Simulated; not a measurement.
# AlAsH (doublet): PBE, r2SCAN, PBE0, B3LYP, wB97M-V, B2PLYP, RPA-PBE over vertical spin and charge gaps, cc-pVTZ, part 2 of 3

Gaussian basis; cc-pVTZ, all electrons in the functionals, frozen cores in the correlation of double hybrids and RPA. Earlier steps stand in the parts before.

## Step 12: PBE0, charge 1, singlet

File in.yaml:

```yaml
crystal:
  periodic: [false, false, false]
  atoms:
    - {symbol: Al, position_ang: [0.000000, -0.010984, 1.677500]}
    - {symbol: As, position_ang: [0.000000, -0.015337, -0.603790]}
    - {symbol: H, position_ang: [0.000000, 1.434043, -0.024416]}
basis:
  gaussian: {orbitals: cc-pVTZ}
total_charge: 1
magnetization: {spin_polarized: true, initial_magnetization: 0}
hamiltonian: {xc: {name: PBE0}}
output: {orbitals: {seedname: orbitals}}
```

Run with:

```bash
dft run in.yaml --threads 1 --pin off --events-out ev --progress --plain --max-ram 4096MiB --backend cpu
```

What it wrote, cut to the lines that bear on the results:

```text
Functional definition: PBE0
  name "PBE0"
  cite "Adamo & Barone, J. Chem. Phys. 110, 6158 (1999) doi:10.1063/1.478522"
  cite "Perdew, Burke & Ernzerhof, Phys. Rev. Lett. 77, 3865 (1996) doi:10.1103/PhysRevLett.77.3865"
  parent pbe
[...]
769 factors; their error is unknown
[...]
mean field -67436.27686268 eV, -2478.2374647535 hartree, gradient 4.1e-6 eV, S^2 1.014005; 4 other end points of the search recorded, 0 dependent functions left out
reference -67436.27688853 eV, -2478.2374657031 hartree; 23, 23 occupied and 68, 68 virtual orbitals, 769 factors
Total energy: -67436.27688853 eV, -2478.2374657031 hartree
```

It took 13 s on 1 thread of AMD EPYC 7R13, shared host; peak memory 0.34 GiB.

From the report: ⟨S²⟩ of the determinant 1.014 (pure singlet: 0.00). The determinant is far from a pure spin state, so its energy mixes those of several spin states (harmless only where they are near-degenerate, as at dissociation).

From charge 0, doublet: +761.5 kJ/mol.

## Step 13: PBE0, charge 1, triplet

Edit in.yaml of step 12 so:

```diff
@@ -9,3 +9,3 @@
 total_charge: 1
-magnetization: {spin_polarized: true, initial_magnetization: 0}
+magnetization: {spin_polarized: true, initial_magnetization: 2}
 hamiltonian: {xc: {name: PBE0}}
```

Launched as before.

What it wrote, cut to the lines that bear on the results:

```text
Functional definition: PBE0
  name "PBE0"
  cite "Adamo & Barone, J. Chem. Phys. 110, 6158 (1999) doi:10.1063/1.478522"
  cite "Perdew, Burke & Ernzerhof, Phys. Rev. Lett. 77, 3865 (1996) doi:10.1103/PhysRevLett.77.3865"
  parent pbe
[...]
769 factors; their error is unknown
[...]
mean field -67436.41482758 eV, -2478.2425348698 hartree, gradient 7.5e-5 eV, S^2 2.010421; 0 other end points of the search recorded, 0 dependent functions left out
reference -67436.41485441 eV, -2478.2425358560 hartree; 24, 22 occupied and 67, 69 virtual orbitals, 769 factors
Total energy: -67436.41485441 eV, -2478.2425358560 hartree
```

Wall time 2.7 s (1 thread of AMD EPYC 7R13, shared host).

From the report: ⟨S²⟩ of the determinant 2.010 (pure triplet: 2.00).

From charge 0, doublet: +748.2 kJ/mol.

## Step 14: B3LYP, charge 0, doublet

Edit in.yaml of step 13 so:

```diff
@@ -8,5 +8,3 @@
   gaussian: {orbitals: cc-pVTZ}
-total_charge: 1
-magnetization: {spin_polarized: true, initial_magnetization: 2}
-hamiltonian: {xc: {name: PBE0}}
-output: {orbitals: {seedname: orbitals}}
+magnetization: {spin_polarized: true, initial_magnetization: 1}
+hamiltonian: {xc: {name: B3LYP}}
```

The command is unchanged.

What it wrote, cut to the lines that bear on the results:

```text
Functional definition: B3LYP
  name "B3LYP"
  cite "Stephens, Devlin, Chabalowski & Frisch, J. Phys. Chem. 98, 11623 (1994) doi:10.1021/j100096a001"
  cite "Becke, Phys. Rev. A 38, 3098 (1988) doi:10.1103/PhysRevA.38.3098"
  cite "Lee, Yang & Parr, Phys. Rev. B 37, 785 (1988) doi:10.1103/PhysRevB.37.785"
  cite "Vosko, Wilk & Nusair, Can. J. Phys. 58, 1200 (1980) doi:10.1139/p80-159"
[...]
753 factors; their error is unknown
[...]
mean field -67456.41347471 eV, -2478.9774715964 hartree, gradient 4.1e-6 eV, S^2 0.757291; 4 other end points of the search recorded, 0 dependent functions left out
reference -67456.41366274 eV, -2478.9774785064 hartree; 24, 23 occupied and 67, 68 virtual orbitals, 753 factors
Total energy: -67456.41366274 eV, -2478.9774785064 hartree
```

It took 8 s on 1 thread of AMD EPYC 7R13, shared host.

From the report: ⟨S²⟩ of the determinant 0.757 (pure doublet: 0.75).

## Step 15: B3LYP, charge 0, quartet

Edit in.yaml of step 14 so:

```diff
@@ -8,3 +8,3 @@
   gaussian: {orbitals: cc-pVTZ}
-magnetization: {spin_polarized: true, initial_magnetization: 1}
+magnetization: {spin_polarized: true, initial_magnetization: 3}
 hamiltonian: {xc: {name: B3LYP}}
```

Launched as before.

What it wrote, cut to the lines that bear on the results:

```text
Functional definition: B3LYP
  name "B3LYP"
  cite "Stephens, Devlin, Chabalowski & Frisch, J. Phys. Chem. 98, 11623 (1994) doi:10.1021/j100096a001"
  cite "Becke, Phys. Rev. A 38, 3098 (1988) doi:10.1103/PhysRevA.38.3098"
  cite "Lee, Yang & Parr, Phys. Rev. B 37, 785 (1988) doi:10.1103/PhysRevB.37.785"
  cite "Vosko, Wilk & Nusair, Can. J. Phys. 58, 1200 (1980) doi:10.1139/p80-159"
[...]
753 factors; their error is unknown
[...]
mean field -67453.98358899 eV, -2478.8881749432 hartree, gradient 7.2e-6 eV, S^2 3.755578; 7 other end points of the search recorded, 0 dependent functions left out
reference -67453.98377856 eV, -2478.8881819096 hartree; 25, 22 occupied and 66, 69 virtual orbitals, 753 factors
Total energy: -67453.98377856 eV, -2478.8881819096 hartree
```

Wall time 20 s (1 thread of AMD EPYC 7R13, shared host); peak memory 0.3 GiB.

From the report: ⟨S²⟩ of the determinant 3.756 (pure quartet: 3.75).

From charge 0, doublet: +234.4 kJ/mol.

## Step 16: B3LYP, charge 1, singlet

Edit in.yaml of step 15 so:

```diff
@@ -8,3 +8,4 @@
   gaussian: {orbitals: cc-pVTZ}
-magnetization: {spin_polarized: true, initial_magnetization: 3}
+total_charge: 1
+magnetization: {spin_polarized: true, initial_magnetization: 0}
 hamiltonian: {xc: {name: B3LYP}}
```

Launched as before.

What it wrote, cut to the lines that bear on the results:

```text
Functional definition: B3LYP
  name "B3LYP"
  cite "Stephens, Devlin, Chabalowski & Frisch, J. Phys. Chem. 98, 11623 (1994) doi:10.1021/j100096a001"
  cite "Becke, Phys. Rev. A 38, 3098 (1988) doi:10.1103/PhysRevA.38.3098"
  cite "Lee, Yang & Parr, Phys. Rev. B 37, 785 (1988) doi:10.1103/PhysRevB.37.785"
  cite "Vosko, Wilk & Nusair, Can. J. Phys. 58, 1200 (1980) doi:10.1139/p80-159"
[...]
753 factors; their error is unknown
[...]
mean field -67448.48772607 eV, -2478.6862057060 hartree, gradient 7.8e-6 eV, S^2 1.009506; 6 other end points of the search recorded, 0 dependent functions left out
reference -67448.48792020 eV, -2478.6862128403 hartree; 23, 23 occupied and 68, 68 virtual orbitals, 753 factors
Total energy: -67448.48792020 eV, -2478.6862128403 hartree
```

Wall time 15 s (1 thread of AMD EPYC 7R13, shared host); peak memory 0.33 GiB.

From the report: ⟨S²⟩ of the determinant 1.010 (pure singlet: 0.00). The determinant is far from a pure spin state, so its energy mixes those of several spin states (harmless only where they are near-degenerate, as at dissociation).

From charge 0, doublet: +764.7 kJ/mol.

## Step 17: B3LYP, charge 1, triplet

Edit in.yaml of step 16 so:

```diff
@@ -9,3 +9,3 @@
 total_charge: 1
-magnetization: {spin_polarized: true, initial_magnetization: 0}
+magnetization: {spin_polarized: true, initial_magnetization: 2}
 hamiltonian: {xc: {name: B3LYP}}
```

Launched as before.

What it wrote, cut to the lines that bear on the results:

```text
Functional definition: B3LYP
  name "B3LYP"
  cite "Stephens, Devlin, Chabalowski & Frisch, J. Phys. Chem. 98, 11623 (1994) doi:10.1021/j100096a001"
  cite "Becke, Phys. Rev. A 38, 3098 (1988) doi:10.1103/PhysRevA.38.3098"
  cite "Lee, Yang & Parr, Phys. Rev. B 37, 785 (1988) doi:10.1103/PhysRevB.37.785"
  cite "Vosko, Wilk & Nusair, Can. J. Phys. 58, 1200 (1980) doi:10.1139/p80-159"
[...]
753 factors; their error is unknown
[...]
mean field -67448.61210825 eV, -2478.6907766669 hartree, gradient 5.5e-5 eV, S^2 2.007117; 0 other end points of the search recorded, 0 dependent functions left out
reference -67448.61230345 eV, -2478.6907838402 hartree; 24, 22 occupied and 67, 69 virtual orbitals, 753 factors
Total energy: -67448.61230345 eV, -2478.6907838402 hartree
```

Run time: 2.7 s. Hardware: 1 thread of AMD EPYC 7R13, shared host.

From the report: ⟨S²⟩ of the determinant 2.007 (pure triplet: 2.00).

From charge 0, doublet: +752.7 kJ/mol.

## Step 18: wB97M-V, charge 0, doublet

Edit in.yaml of step 17 so:

```diff
@@ -8,4 +8,4 @@
   gaussian: {orbitals: cc-pVTZ}
-total_charge: 1
-magnetization: {spin_polarized: true, initial_magnetization: 2}
-hamiltonian: {xc: {name: B3LYP}}
+magnetization: {spin_polarized: true, initial_magnetization: 1}
+hamiltonian: {xc: {name: wB97M-V}}
+output: {orbitals: {seedname: orbitals}}
```

Launched as before.

What it wrote, cut to the lines that bear on the results:

```text
Functional definition: wB97M-V
  name "wB97M-V"
  cite "Mardirossian & Head-Gordon, J. Chem. Phys. 144, 214110 (2016) doi:10.1063/1.4952647"
  cite "Becke, J. Chem. Phys. 107, 8554 (1997) doi:10.1063/1.475007"
  cite "Vydrov & Van Voorhis, J. Chem. Phys. 133, 244103 (2010) doi:10.1063/1.3521275"
  # Of w^i u^j: cxij and so on, Table III.
[...]
  gx(w, u) = 1 - cx + cx01*u + cx10*w
[...]
      + integral(e_c_pw_mod_opposite_spin*gos(b97_w_opposite, b97_u_opposite)) + vv10(b, c)
725 factors; their error is unknown
147 factors; integrals over basis functions are off by at most 5.1e-5 eV
[...]
mean field -67450.75899451 eV, -2478.7696732818 hartree, gradient 7.2e-6 eV, S^2 0.758147; 1 other end points of the search recorded, 0 dependent functions left out
reference -67450.75902837 eV, -2478.7696745260 hartree; 24, 23 occupied and 67, 68 virtual orbitals, 725 factors
Total energy: -67450.75902837 eV, -2478.7696745260 hartree
```

It took 26 s on 1 thread of AMD EPYC 7R13, shared host; peak memory 0.45 GiB.

From the report: ⟨S²⟩ of the determinant 0.758 (pure doublet: 0.75).

## Step 19: wB97M-V, charge 0, quartet

Edit in.yaml of step 18 so:

```diff
@@ -8,4 +8,4 @@
   gaussian: {orbitals: cc-pVTZ}
-magnetization: {spin_polarized: true, initial_magnetization: 1}
+magnetization: {spin_polarized: true, initial_magnetization: 3}
 hamiltonian: {xc: {name: wB97M-V}}
-output: {orbitals: {seedname: orbitals}}
+output: {forces: true, orbitals: {seedname: orbitals}}
```

Same command.

What it wrote:

```text
Functional definition: wB97M-V
  name "wB97M-V"
  cite "Mardirossian & Head-Gordon, J. Chem. Phys. 144, 214110 (2016) doi:10.1063/1.4952647"
  cite "Becke, J. Chem. Phys. 107, 8554 (1997) doi:10.1063/1.475007"
  cite "Vydrov & Van Voorhis, J. Chem. Phys. 133, 244103 (2010) doi:10.1063/1.3521275"
  # Of w^i u^j: cxij and so on, Table III.
  parameter omega = 0.3/bohr
  parameter cx = 0.15
  parameter cx01 = 1.007
  parameter cx10 = 0.259
  parameter css00 = 0.443
  parameter css04 = -1.437
  parameter css10 = -4.535
  parameter css20 = -3.390
  parameter css43 = 4.278
  parameter cos00 = 1.000
  parameter cos10 = 1.358
  parameter cos20 = 2.924
  parameter cos21 = -8.812
  parameter cos60 = -1.390
  parameter cos61 = 9.142
  parameter b = 6.0
  parameter c = 0.01
  gx(w, u) = 1 - cx + cx01*u + cx10*w
  gss(w, u) = css00 + css04*u^4 + css10*w + css20*w^2 + css43*w^4*u^3
  gos(w, u) = cos00 + cos10*w + (cos20 + cos21*u)*w^2 + (cos60 + cos61*u)*w^6
  exchange = spin_sum(e_x_unif_sr(omega)*gx(b97_w, b97_u_x)) + cx*exact_x_sr(omega) + exact_x_lr(omega)
  correlation = spin_sum(e_c_pw_mod_same_spin*gss(b97_w, b97_u_same))
      + integral(e_c_pw_mod_opposite_spin*gos(b97_w_opposite, b97_u_opposite)) + vv10(b, c)
725 factors; their error is unknown
147 factors; integrals over basis functions are off by at most 5.1e-5 eV
mean field evaluation 1: about -67447.1885 eV, gradient 6.5e0 eV
mean field evaluation 2: about -67447.6379 eV, gradient 3.2e0 eV
mean field evaluation 4: about -67447.8601 eV, gradient 1.0e0 eV
mean field evaluation 8: about -67447.9762 eV, gradient 1.2e-1 eV
mean field evaluation 16: about -67448.2356 eV, gradient 1.3e-3 eV
mean field evaluation 32: about -67448.2419 eV, gradient 8.5e-2 eV
mean field evaluation 64: about -67448.2418 eV, gradient 8.0e-3 eV
mean field -67448.24200360 eV, -2478.6771755720 hartree, gradient 1.5e-10 eV, S^2 3.757071; 2 other end points of the search recorded, 0 dependent functions left out
the calculation of the forces begins
reference -67448.24203598 eV, -2478.6771767618 hartree; 25, 22 occupied and 66, 69 virtual orbitals, 725 factors
Total energy: -67448.24203598 eV, -2478.6771767618 hartree
Atom 0 at     0.000000    -0.010984     1.677500 Å, force     0.000000    -0.181127     2.719651 eV/Å
Atom 1 at     0.000000    -0.015337    -0.603790 Å, force    -0.000000     0.245301    -2.400740 eV/Å
Atom 2 at     0.000000     1.434043    -0.024416 Å, force     0.000000    -0.064174    -0.318911 eV/Å
Dipole moment:    -0.000000    -0.001650    -0.104379 e Å
```

It took 2.3 min on 1 thread of AMD EPYC 7R13, shared host; peak memory 0.45 GiB.

From the report: ⟨S²⟩ of the determinant 3.757 (pure quartet: 3.75).

From charge 0, doublet: +242.9 kJ/mol.

## Step 20: wB97M-V, charge 1, singlet

Edit in.yaml of step 19 so:

```diff
@@ -8,4 +8,5 @@
   gaussian: {orbitals: cc-pVTZ}
-magnetization: {spin_polarized: true, initial_magnetization: 3}
+total_charge: 1
+magnetization: {spin_polarized: true, initial_magnetization: 0}
 hamiltonian: {xc: {name: wB97M-V}}
-output: {forces: true, orbitals: {seedname: orbitals}}
+output: {orbitals: {seedname: orbitals}}
```

The command is unchanged.

What it wrote, cut to the lines that bear on the results:

```text
Functional definition: wB97M-V
  name "wB97M-V"
  cite "Mardirossian & Head-Gordon, J. Chem. Phys. 144, 214110 (2016) doi:10.1063/1.4952647"
  cite "Becke, J. Chem. Phys. 107, 8554 (1997) doi:10.1063/1.475007"
  cite "Vydrov & Van Voorhis, J. Chem. Phys. 133, 244103 (2010) doi:10.1063/1.3521275"
  # Of w^i u^j: cxij and so on, Table III.
[...]
  gx(w, u) = 1 - cx + cx01*u + cx10*w
[...]
      + integral(e_c_pw_mod_opposite_spin*gos(b97_w_opposite, b97_u_opposite)) + vv10(b, c)
725 factors; their error is unknown
147 factors; integrals over basis functions are off by at most 5.1e-5 eV
[...]
mean field -67442.94510237 eV, -2478.4825180419 hartree, gradient 2.5e-6 eV, S^2 1.010604; 4 other end points of the search recorded, 0 dependent functions left out
reference -67442.94513920 eV, -2478.4825193955 hartree; 23, 23 occupied and 68, 68 virtual orbitals, 725 factors
Total energy: -67442.94513920 eV, -2478.4825193955 hartree
```

Wall time 48 s (1 thread of AMD EPYC 7R13, shared host); peak memory 0.41 GiB.

From the report: ⟨S²⟩ of the determinant 1.011 (pure singlet: 0.00). The determinant is far from a pure spin state, so its energy mixes those of several spin states (harmless only where they are near-degenerate, as at dissociation).

From charge 0, doublet: +753.9 kJ/mol.

## Step 21: wB97M-V, charge 1, triplet

Edit in.yaml of step 20 so:

```diff
@@ -9,3 +9,3 @@
 total_charge: 1
-magnetization: {spin_polarized: true, initial_magnetization: 0}
+magnetization: {spin_polarized: true, initial_magnetization: 2}
 hamiltonian: {xc: {name: wB97M-V}}
```

Launched as before.

What it wrote, cut to the lines that bear on the results:

```text
Functional definition: wB97M-V
  name "wB97M-V"
  cite "Mardirossian & Head-Gordon, J. Chem. Phys. 144, 214110 (2016) doi:10.1063/1.4952647"
  cite "Becke, J. Chem. Phys. 107, 8554 (1997) doi:10.1063/1.475007"
  cite "Vydrov & Van Voorhis, J. Chem. Phys. 133, 244103 (2010) doi:10.1063/1.3521275"
  # Of w^i u^j: cxij and so on, Table III.
[...]
  gx(w, u) = 1 - cx + cx01*u + cx10*w
[...]
      + integral(e_c_pw_mod_opposite_spin*gos(b97_w_opposite, b97_u_opposite)) + vv10(b, c)
725 factors; their error is unknown
147 factors; integrals over basis functions are off by at most 5.1e-5 eV
[...]
mean field -67443.10467444 eV, -2478.4883822075 hartree, gradient 2.3e-5 eV, S^2 2.009414; 0 other end points of the search recorded, 0 dependent functions left out
reference -67443.10471113 eV, -2478.4883835559 hartree; 24, 22 occupied and 67, 69 virtual orbitals, 725 factors
Total energy: -67443.10471113 eV, -2478.4883835559 hartree
```

Wall time 11 s (1 thread of AMD EPYC 7R13, shared host); peak memory 0.34 GiB.

From the report: ⟨S²⟩ of the determinant 2.009 (pure triplet: 2.00).

From charge 0, doublet: +738.5 kJ/mol.

(Continued in part 3 of 3.)
